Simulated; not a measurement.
# InH₄− (singlet): one geometry, many settings

Aim: run InH₄− (singlet) at one geometry under a spread of methods and options, and see what each costs and gives.

The runs use an electronic-structure code, Gaussian basis; the settings change from run to run.

17 further runs of the same task are left out: 2 for a known fault of the program, 6 that didn't finish, 9 set aside as unsound or not needed.

### 1 The geometry

The geometry is a PBE0/def2-TZVPD stationary point (not a proven minimum). No spin-orbit coupling is included. Elements past krypton take def2 core potentials.

5 atoms, charge -1, spin multiplicity 1.

Atoms are counted from 1 here; the program's logs count them from 0.

Bond lengths: In1–H2 1.785 Å, In1–H3 1.785 Å, In1–H4 1.785 Å, In1–H5 1.785 Å. Angles: H2–In1–H3 109.5°, H2–In1–H4 109.5°, H2–In1–H5 109.5°, H3–In1–H4 109.5°, H3–In1–H5 109.5°, H4–In1–H5 109.5°.

### 2 BCCD on RHF/def2-SVPD

Contents of in.yaml:

```yaml
crystal:
  periodic: [false, false, false]
  atoms:
    - {symbol: In, position_ang: [0.000000, 0.000000, 0.000000]}
    - {symbol: H, position_ang: [1.030800, 1.030800, 1.030800]}
    - {symbol: H, position_ang: [-1.030800, -1.030800, 1.030800]}
    - {symbol: H, position_ang: [-1.030800, 1.030800, -1.030800]}
    - {symbol: H, position_ang: [1.030800, -1.030800, -1.030800]}
basis:
  gaussian: {orbitals: def2-SVPD}
total_charge: -1
magnetization: {spin_polarized: false}
correlation: {method: bccd, electrons: outside_noble_gas}
output: {forces: true}
```

Started as:

```bash
> dft run in.yaml --threads 1 --pin off --events-out ev --progress --plain --max-ram 2393MiB
```

What it wrote, cut to the lines that bear on the results:

```text
Functional definition: HF
  name "HF"
  cite "Fock, Z. Phys. 61, 126 (1930) doi:10.1007/BF01340294"
  parent pbe
[...]
742 factors; integrals over basis functions are off by at most 2.3e-4 eV
[...]
mean field -5210.93642369 eV, -191.4983814711 hartree, gradient 8.5e-7 eV, S^2 0.000000; 0 other end points of the search recorded, 0 dependent functions left out
9 core orbitals not correlated: weight in the atoms' cores, before any rotation towards them, 0.996 or more for the frozen orbitals, at most 0.003 for the correlated occupied ones
reference -5210.93642369 eV, -191.4983814711 hartree; 4, 4 occupied and 51, 51 virtual orbitals, 742 factors
second order -2.83396148 eV of doubles, -0.00000000 eV of singles
cycle   1  -3.44008858 eV  change   -6.1e-1 eV  update   6.2e-2
[...]
cycle   9  -3.67226907 eV  change    2.6e-6 eV  update   2.3e-6
[...]
Total energy: -5214.60869276 eV, -191.6333348701 hartree
Atom 0 at     0.000000     0.000000     0.000000 Å, force    -0.000000    -0.000000     0.000000 eV/Å
Atom 1 at     1.030800     1.030800     1.030800 Å, force     0.220534     0.220534     0.220534 eV/Å
Atom 2 at    -1.030800    -1.030800     1.030800 Å, force    -0.220534    -0.220534     0.220534 eV/Å
Atom 3 at    -1.030800     1.030800    -1.030800 Å, force    -0.220534     0.220534    -0.220534 eV/Å
Atom 4 at     1.030800    -1.030800    -1.030800 Å, force     0.220534    -0.220534    -0.220534 eV/Å
Dipole moment:     0.000000    -0.000000    -0.000000 e Å
```

It took 7.5 s on 1 thread of AMD EPYC, shared host.

From the report: correlation -3.6723 eV; largest double amplitude 0.03.

### 3 BCCD(T) on RHF/def2-SVPD

Changes to in.yaml since step 2:

```diff
@@ -12,3 +12,4 @@
 magnetization: {spin_polarized: false}
-correlation: {method: bccd, electrons: outside_noble_gas}
+hamiltonian: {pseudopotentials: {relativity: scalar}}
+correlation: {method: bccd_t, electrons: outside_noble_gas}
 output: {forces: true}
```

The command is unchanged.

What it wrote, cut to the lines that bear on the results:

```text
Functional definition: HF
  name "HF"
  cite "Fock, Z. Phys. 61, 126 (1930) doi:10.1007/BF01340294"
  parent pbe
[...]
742 factors; integrals over basis functions are off by at most 2.3e-4 eV
[...]
mean field -5210.93713915 eV, -191.4984077639 hartree, gradient 8.5e-7 eV, S^2 0.000000; 0 other end points of the search recorded, 0 dependent functions left out
9 core orbitals not correlated: weight in the atoms' cores, before any rotation towards them, 0.996 or more for the frozen orbitals, at most 0.003 for the correlated occupied ones
reference -5210.93713915 eV, -191.4984077639 hartree; 4, 4 occupied and 51, 51 virtual orbitals, 742 factors
second order -2.83409322 eV of doubles, -0.00000000 eV of singles
cycle   1  -3.44027223 eV  change   -6.1e-1 eV  update   6.2e-2
[...]
cycle   9  -3.67248252 eV  change    2.8e-6 eV  update   2.4e-6
perturbative correction -0.06136360 eV, -0.0022550706 hartree
[...]
Total energy: -5214.67098528 eV, -191.6356240780 hartree
Relativity: scalar
Atom 0 at     0.000000     0.000000     0.000000 Å, force     0.000000    -0.000000    -0.000000 eV/Å
Atom 1 at     1.030800     1.030800     1.030800 Å, force     0.224803     0.224803     0.224803 eV/Å
Atom 2 at    -1.030800    -1.030800     1.030800 Å, force    -0.224803    -0.224803     0.224803 eV/Å
Atom 3 at    -1.030800     1.030800    -1.030800 Å, force    -0.224803     0.224803    -0.224803 eV/Å
Atom 4 at     1.030800    -1.030800    -1.030800 Å, force     0.224803    -0.224803    -0.224803 eV/Å
Dipole moment:    -0.000000    -0.000000     0.000000 e Å
```

It took 8.5 s on 1 thread of AMD EPYC, shared host; peak memory 0.25 GiB.

From the report: correlation -3.7338 eV; largest double amplitude 0.03.

### 4 BCCD on UHF/def2-mTZVP

Changes to in.yaml since step 3:

```diff
@@ -9,7 +9,6 @@
 basis:
-  gaussian: {orbitals: def2-SVPD}
+  gaussian: {orbitals: def2-mTZVP}
 total_charge: -1
-magnetization: {spin_polarized: false}
-hamiltonian: {pseudopotentials: {relativity: scalar}}
-correlation: {method: bccd_t, electrons: outside_noble_gas}
-output: {forces: true}
+magnetization: {spin_polarized: true, initial_magnetization: 0}
+correlation: {method: bccd, electrons: outside_noble_gas, diis_vectors: 1}
+scf: {omitted_lower_state_checks: [cluster_reference]}
```

The command is unchanged.

What it wrote, cut to the lines that bear on the results:

```text
Functional definition: HF
  name "HF"
  cite "Fock, Z. Phys. 61, 126 (1930) doi:10.1007/BF01340294"
  parent pbe
[...]
583 factors; integrals over basis functions are off by at most 1.6e-4 eV
[...]
mean field -5210.96494351 eV, -191.4994295551 hartree, gradient 1.1e-6 eV, S^2 0.000000; 0 other end points of the search recorded, 0 dependent functions left out
9 core orbitals not correlated: weight in the atoms' cores, before any rotation towards them, 0.996 or more for the frozen orbitals, at most 0.003 for the correlated occupied ones
reference -5210.96494351 eV, -191.4994295551 hartree; 4, 4 occupied and 35, 35 virtual orbitals, 583 factors
second order -1.95038242 eV of doubles, -0.00000000 eV of singles
cycle   1  -2.41124661 eV  change   -4.6e-1 eV  update   6.5e-2
[...]
cycle  10  -2.65241505 eV  change    7.9e-7 eV  update   5.4e-6
Total energy: -5213.61735856 eV, -191.5969040104 hartree
Checks for a lower state left out: cluster_reference
```

Wall time 2.9 s (1 thread of AMD EPYC, shared host).

From the report: ⟨S²⟩ of the determinant 0.000 (pure singlet: 0.00); correlation -2.6524 eV; largest double amplitude 0.03.

### 5 BCCD(T)/def2-SVPD

Contents of in.yaml:

```yaml
crystal:
  periodic: [false, false, false]
  atoms:
    - {symbol: In, position_ang: [0.000000, 0.000000, 0.000000]}
    - {symbol: H, position_ang: [1.030800, 1.030800, 1.030800]}
    - {symbol: H, position_ang: [-1.030800, -1.030800, 1.030800]}
    - {symbol: H, position_ang: [-1.030800, 1.030800, -1.030800]}
    - {symbol: H, position_ang: [1.030800, -1.030800, -1.030800]}
basis:
  gaussian: {orbitals: def2-SVPD}
total_charge: -1
magnetization: {spin_polarized: false}
hamiltonian: {xc: {name: PBE0}}
correlation: {method: bccd_t, electrons: outside_noble_gas}
scf: {lower_state_search: off}
output: {forces: true}
```

The command is unchanged.

What it wrote, cut to the lines that bear on the results:

```text
Functional definition: PBE0
  name "PBE0"
  cite "Adamo & Barone, J. Chem. Phys. 110, 6158 (1999) doi:10.1063/1.478522"
  cite "Perdew, Burke & Ernzerhof, Phys. Rev. Lett. 77, 3865 (1996) doi:10.1103/PhysRevLett.77.3865"
  parent pbe
[...]
742 factors; integrals over basis functions are off by at most 2.3e-4 eV
[...]
mean field -5238.52231503 eV, -192.5121442794 hartree, gradient 9.4e-6 eV, S^2 0.000000; 0 other end points of the search recorded, 0 dependent functions left out
9 core orbitals not correlated: weight in the atoms' cores, before any rotation towards them, 0.995 or more for the frozen orbitals, at most 0.003 for the correlated occupied ones
reference -5210.58652723 eV, -191.4855230134 hartree; 4, 4 occupied and 51, 51 virtual orbitals, 742 factors
second order -2.93694889 eV of doubles, -0.17514370 eV of singles
cycle   1  -3.68168838 eV  change   -5.7e-1 eV  update   5.7e-2
[...]
cycle   9  -3.89215970 eV  change    1.8e-6 eV  update   2.3e-6
perturbative correction -0.06144146 eV, -0.0022579318 hartree
[...]
Total energy: -5214.54012839 eV, -191.6308151760 hartree
Atom 0 at     0.000000     0.000000     0.000000 Å, force    -0.000000     0.000000    -0.000000 eV/Å
Atom 1 at     1.030800     1.030800     1.030800 Å, force     0.230209     0.230209     0.230209 eV/Å
Atom 2 at    -1.030800    -1.030800     1.030800 Å, force    -0.230209    -0.230209     0.230209 eV/Å
Atom 3 at    -1.030800     1.030800    -1.030800 Å, force    -0.230209     0.230209    -0.230209 eV/Å
Atom 4 at     1.030800    -1.030800    -1.030800 Å, force     0.230209    -0.230209    -0.230209 eV/Å
Dipole moment:    -0.000000     0.000000     0.000000 e Å
Checks for a lower state left out: starts, cluster_reference, orbital_swaps, neighbouring_geometries, increment
```

It took 11 s on 1 thread of AMD EPYC, shared host; peak memory 0.26 GiB.

From the report: correlation -3.9536 eV; largest double amplitude 0.03.

### 6 CCSD on UHF/def2-SVP

Changes to in.yaml since step 5:

```diff
@@ -9,8 +9,6 @@
 basis:
-  gaussian: {orbitals: def2-SVPD}
+  gaussian: {orbitals: def2-SVP}
 total_charge: -1
-magnetization: {spin_polarized: false}
-hamiltonian: {xc: {name: PBE0}}
-correlation: {method: bccd_t, electrons: outside_noble_gas}
-scf: {lower_state_search: off}
+magnetization: {spin_polarized: true, initial_magnetization: 0}
+correlation: {method: ccsd, electrons: outside_noble_gas}
 output: {forces: true}
```

The command is unchanged.

What it wrote, cut to the lines that bear on the results:

```text
Functional definition: HF
  name "HF"
  cite "Fock, Z. Phys. 61, 126 (1930) doi:10.1007/BF01340294"
  parent pbe
[...]
543 factors; integrals over basis functions are off by at most 3.9e-4 eV
[...]
mean field -5210.83408107 eV, -191.4946204490 hartree, gradient 9.6e-7 eV, S^2 0.000000; 0 other end points of the search recorded, 0 dependent functions left out
9 core orbitals not correlated: weight in the atoms' cores, before any rotation towards them, 0.996 or more for the frozen orbitals, at most 0.003 for the correlated occupied ones
reference -5210.83408107 eV, -191.4946204490 hartree; 4, 4 occupied and 33, 33 virtual orbitals, 543 factors
second order -2.59810803 eV of doubles, -0.00000000 eV of singles
cycle   1  -3.14762466 eV  change   -5.5e-1 eV  update   5.8e-2
[...]
cycle   9  -3.37400944 eV  change    1.5e-6 eV  update   1.1e-6
[...]
Total energy: -5214.20809051 eV, -191.6186130089 hartree
Atom 0 at     0.000000     0.000000     0.000000 Å, force    -0.000000     0.000000     0.000000 eV/Å
Atom 1 at     1.030800     1.030800     1.030800 Å, force     0.188053     0.188053     0.188052 eV/Å
Atom 2 at    -1.030800    -1.030800     1.030800 Å, force    -0.188053    -0.188053     0.188052 eV/Å
Atom 3 at    -1.030800     1.030800    -1.030800 Å, force    -0.188053     0.188053    -0.188053 eV/Å
Atom 4 at     1.030800    -1.030800    -1.030800 Å, force     0.188053    -0.188053    -0.188053 eV/Å
Dipole moment:     0.000000     0.000000     0.000000 e Å
```

It took 4.6 s on 1 thread of AMD EPYC, shared host.

From the report: ⟨S²⟩ of the determinant 0.000 (pure singlet: 0.00); correlation -3.3740 eV; T1 0.011; largest double amplitude 0.04.

### 7 MP2 on RHF/def2-SVPD

Changes to in.yaml since step 6:

```diff
@@ -9,6 +9,6 @@
 basis:
-  gaussian: {orbitals: def2-SVP}
+  gaussian: {orbitals: def2-SVPD}
 total_charge: -1
-magnetization: {spin_polarized: true, initial_magnetization: 0}
-correlation: {method: ccsd, electrons: outside_noble_gas}
-output: {forces: true}
+magnetization: {spin_polarized: false}
+correlation: {method: mp2, electrons: all}
+scf: {lower_state_search: light}
```

Same command.

What it wrote:

```text
Functional definition: HF
  name "HF"
  cite "Fock, Z. Phys. 61, 126 (1930) doi:10.1007/BF01340294"
  parent pbe
  exchange = exact_x
  correlation = 0
742 factors; integrals over basis functions are off by at most 2.3e-4 eV
mean field evaluation 1: about -5210.3714 eV, gradient 1.2e1 eV
mean field evaluation 2: about -5210.3756 eV, gradient 1.2e1 eV
mean field evaluation 4: about -5210.9310 eV, gradient 1.0e0 eV
mean field evaluation 8: about -5210.9364 eV, gradient 1.4e-4 eV
mean field -5210.93642369 eV, -191.4983814711 hartree, gradient 8.5e-7 eV, S^2 0.000000; 0 other end points of the search recorded, 0 dependent functions left out
reference -5210.93642369 eV, -191.4983814711 hartree; 13, 13 occupied and 51, 51 virtual orbitals, 742 factors
second order -4.39358770 eV of doubles, -0.00000000 eV of singles
Total energy: -5215.33001139 eV, -191.6598428408 hartree
```

Wall time 1.8 s (1 thread of AMD EPYC, shared host).

### 8 CISD/def2-SVPD

Changes to in.yaml since step 7:

```diff
@@ -11,4 +11,3 @@
 total_charge: -1
-magnetization: {spin_polarized: false}
-correlation: {method: mp2, electrons: all}
-scf: {lower_state_search: light}
+hamiltonian: {pseudopotentials: {relativity: scalar}}
+correlation: {active_space: {ras: {orbitals: [9, 0, 51], electrons: 18, max_holes: 2, max_particles: 2}, fixed_orbitals: true}}
```

Launched as before.

What it wrote:

```text
Functional definition: HF
  name "HF"
  cite "Fock, Z. Phys. 61, 126 (1930) doi:10.1007/BF01340294"
  parent pbe
  exchange = exact_x
  correlation = 0
742 factors; integrals over basis functions are off by at most 2.3e-4 eV
mean field evaluation 1: about -5210.3721 eV, gradient 1.2e1 eV
mean field evaluation 2: about -5210.3763 eV, gradient 1.2e1 eV
mean field evaluation 4: about -5210.9319 eV, gradient 1.0e0 eV
mean field evaluation 8: about -5210.9371 eV, gradient 1.4e-4 eV
mean field -5210.93713915 eV, -191.4984077639 hartree, gradient 8.5e-7 eV, S^2 0.000000; 0 other end points of the search recorded, 0 dependent functions left out
reference -5210.93713915 eV, -191.4984077639 hartree; 13, 13 occupied and 51, 51 virtual orbitals, 742 factors
state -5215.34758244 eV, -191.6604885653 hartree
Total energy: -5215.34758244 eV, -191.6604885653 hartree
Relativity: scalar
```

It took 10 s on 1 thread of AMD EPYC, shared host.

From the report: 76,954 determinants.

### 9 BCCD on UHF/def2-SVPD

Changes to in.yaml since step 8:

```diff
@@ -11,3 +11,4 @@
 total_charge: -1
-hamiltonian: {pseudopotentials: {relativity: scalar}}
-correlation: {active_space: {ras: {orbitals: [9, 0, 51], electrons: 18, max_holes: 2, max_particles: 2}, fixed_orbitals: true}}
+magnetization: {spin_polarized: true, initial_magnetization: 0}
+correlation: {method: bccd, electrons: outside_noble_gas, diis_vectors: 1}
+scf: {lower_state_search: off}
```

The command is unchanged.

What it wrote, cut to the lines that bear on the results:

```text
Functional definition: HF
  name "HF"
  cite "Fock, Z. Phys. 61, 126 (1930) doi:10.1007/BF01340294"
  parent pbe
[...]
742 factors; integrals over basis functions are off by at most 2.3e-4 eV
[...]
mean field -5210.93642369 eV, -191.4983814711 hartree, gradient 1.0e-6 eV, S^2 0.000000; 0 other end points of the search recorded, 0 dependent functions left out
9 core orbitals not correlated: weight in the atoms' cores, before any rotation towards them, 0.996 or more for the frozen orbitals, at most 0.003 for the correlated occupied ones
reference -5210.93642369 eV, -191.4983814711 hartree; 4, 4 occupied and 51, 51 virtual orbitals, 742 factors
second order -2.83396149 eV of doubles, -0.00000000 eV of singles
cycle   1  -3.44008860 eV  change   -6.1e-1 eV  update   6.2e-2
[...]
cycle  11  -3.67226647 eV  change   -9.1e-7 eV  update   6.5e-6
Total energy: -5214.60869017 eV, -191.6333347749 hartree
Checks for a lower state left out: stability, starts, cluster_reference, orbital_swaps, neighbouring_geometries, increment
```

Wall time 5.5 s (1 thread of AMD EPYC, shared host); peak memory 0.26 GiB.

From the report: ⟨S²⟩ of the determinant 0.000 (pure singlet: 0.00); correlation -3.6723 eV; largest double amplitude 0.03.

### 10 BCCD(T) on UHF/def2-SVPD

Changes to in.yaml since step 9:

```diff
@@ -12,3 +12,2 @@
 magnetization: {spin_polarized: true, initial_magnetization: 0}
-correlation: {method: bccd, electrons: outside_noble_gas, diis_vectors: 1}
-scf: {lower_state_search: off}
+correlation: {method: bccd_t, electrons: outside_noble_gas}
```

Launched as before.

What it wrote, cut to the lines that bear on the results:

```text
Functional definition: HF
  name "HF"
  cite "Fock, Z. Phys. 61, 126 (1930) doi:10.1007/BF01340294"
  parent pbe
[...]
742 factors; integrals over basis functions are off by at most 2.3e-4 eV
[...]
mean field -5210.93642369 eV, -191.4983814711 hartree, gradient 1.0e-6 eV, S^2 0.000000; 0 other end points of the search recorded, 0 dependent functions left out
9 core orbitals not correlated: weight in the atoms' cores, before any rotation towards them, 0.996 or more for the frozen orbitals, at most 0.003 for the correlated occupied ones
reference -5210.93642369 eV, -191.4983814711 hartree; 4, 4 occupied and 51, 51 virtual orbitals, 742 factors
second order -2.83396149 eV of doubles, -0.00000000 eV of singles
cycle   1  -3.44008860 eV  change   -6.1e-1 eV  update   6.2e-2
[...]
cycle   9  -3.67226896 eV  change    2.4e-6 eV  update   2.3e-6
perturbative correction -0.06135891 eV, -0.0022548983 hartree
Total energy: -5214.67005156 eV, -191.6355897644 hartree
```

It took 5.5 s on 1 thread of AMD EPYC, shared host; peak memory 0.27 GiB.

From the report: ⟨S²⟩ of the determinant 0.000 (pure singlet: 0.00); correlation -3.7336 eV; largest double amplitude 0.03.

### 11 All runs side by side

Where basis and cores are those of an earlier RCCSDT(Q)/def2-SVPD run (-5214.6882 eV), and the state is the same kind, the miss against it is given.

```csv
level,correlated,functions,energy (eV),from RCCSDT(Q) (meV),time
BCCD on RHF/def2-SVPD,outside noble gas,64,-5214.6087,79.5,7.5 s
BCCD(T) on RHF/def2-SVPD (relativity set),outside noble gas,64,-5214.6710,,8.5 s
BCCD on UHF/def2-mTZVP,outside noble gas,48,-5213.6174,,2.9 s
BCCD(T)/def2-SVPD (on PBE0 orbitals),outside noble gas,64,-5214.5401,148.1,11 s
CCSD on UHF/def2-SVP,outside noble gas,46,-5214.2081,,4.6 s
MP2 on RHF/def2-SVPD,all,64,-5215.3300,,1.8 s
CISD/def2-SVPD (relativity set),valence,64,-5215.3476,,10 s
BCCD on UHF/def2-SVPD,outside noble gas,64,-5214.6087,79.5,5.5 s
BCCD(T) on UHF/def2-SVPD,outside noble gas,64,-5214.6701,18.1,5.5 s
```

### 12 Summary of results

| quantity | value |
| --- | --- |
| runs | 9 |
| quickest | MP2 on RHF/def2-SVPD, 1.8 s |
| slowest | BCCD(T)/def2-SVPD (on PBE0 orbitals), 11 s |

What this shows: Total energies in different bases, with other cores or another treatment of relativity can't be set against each other. BCCD(T)/def2-SVPD (on PBE0 orbitals) took 6 times as long as MP2 on RHF/def2-SVPD; the jobs differ in more than the method. Among the correlated runs with a miss given, it spans +18 to +148 meV. Cores frozen from Kohn-Sham orbitals shift the total energy.
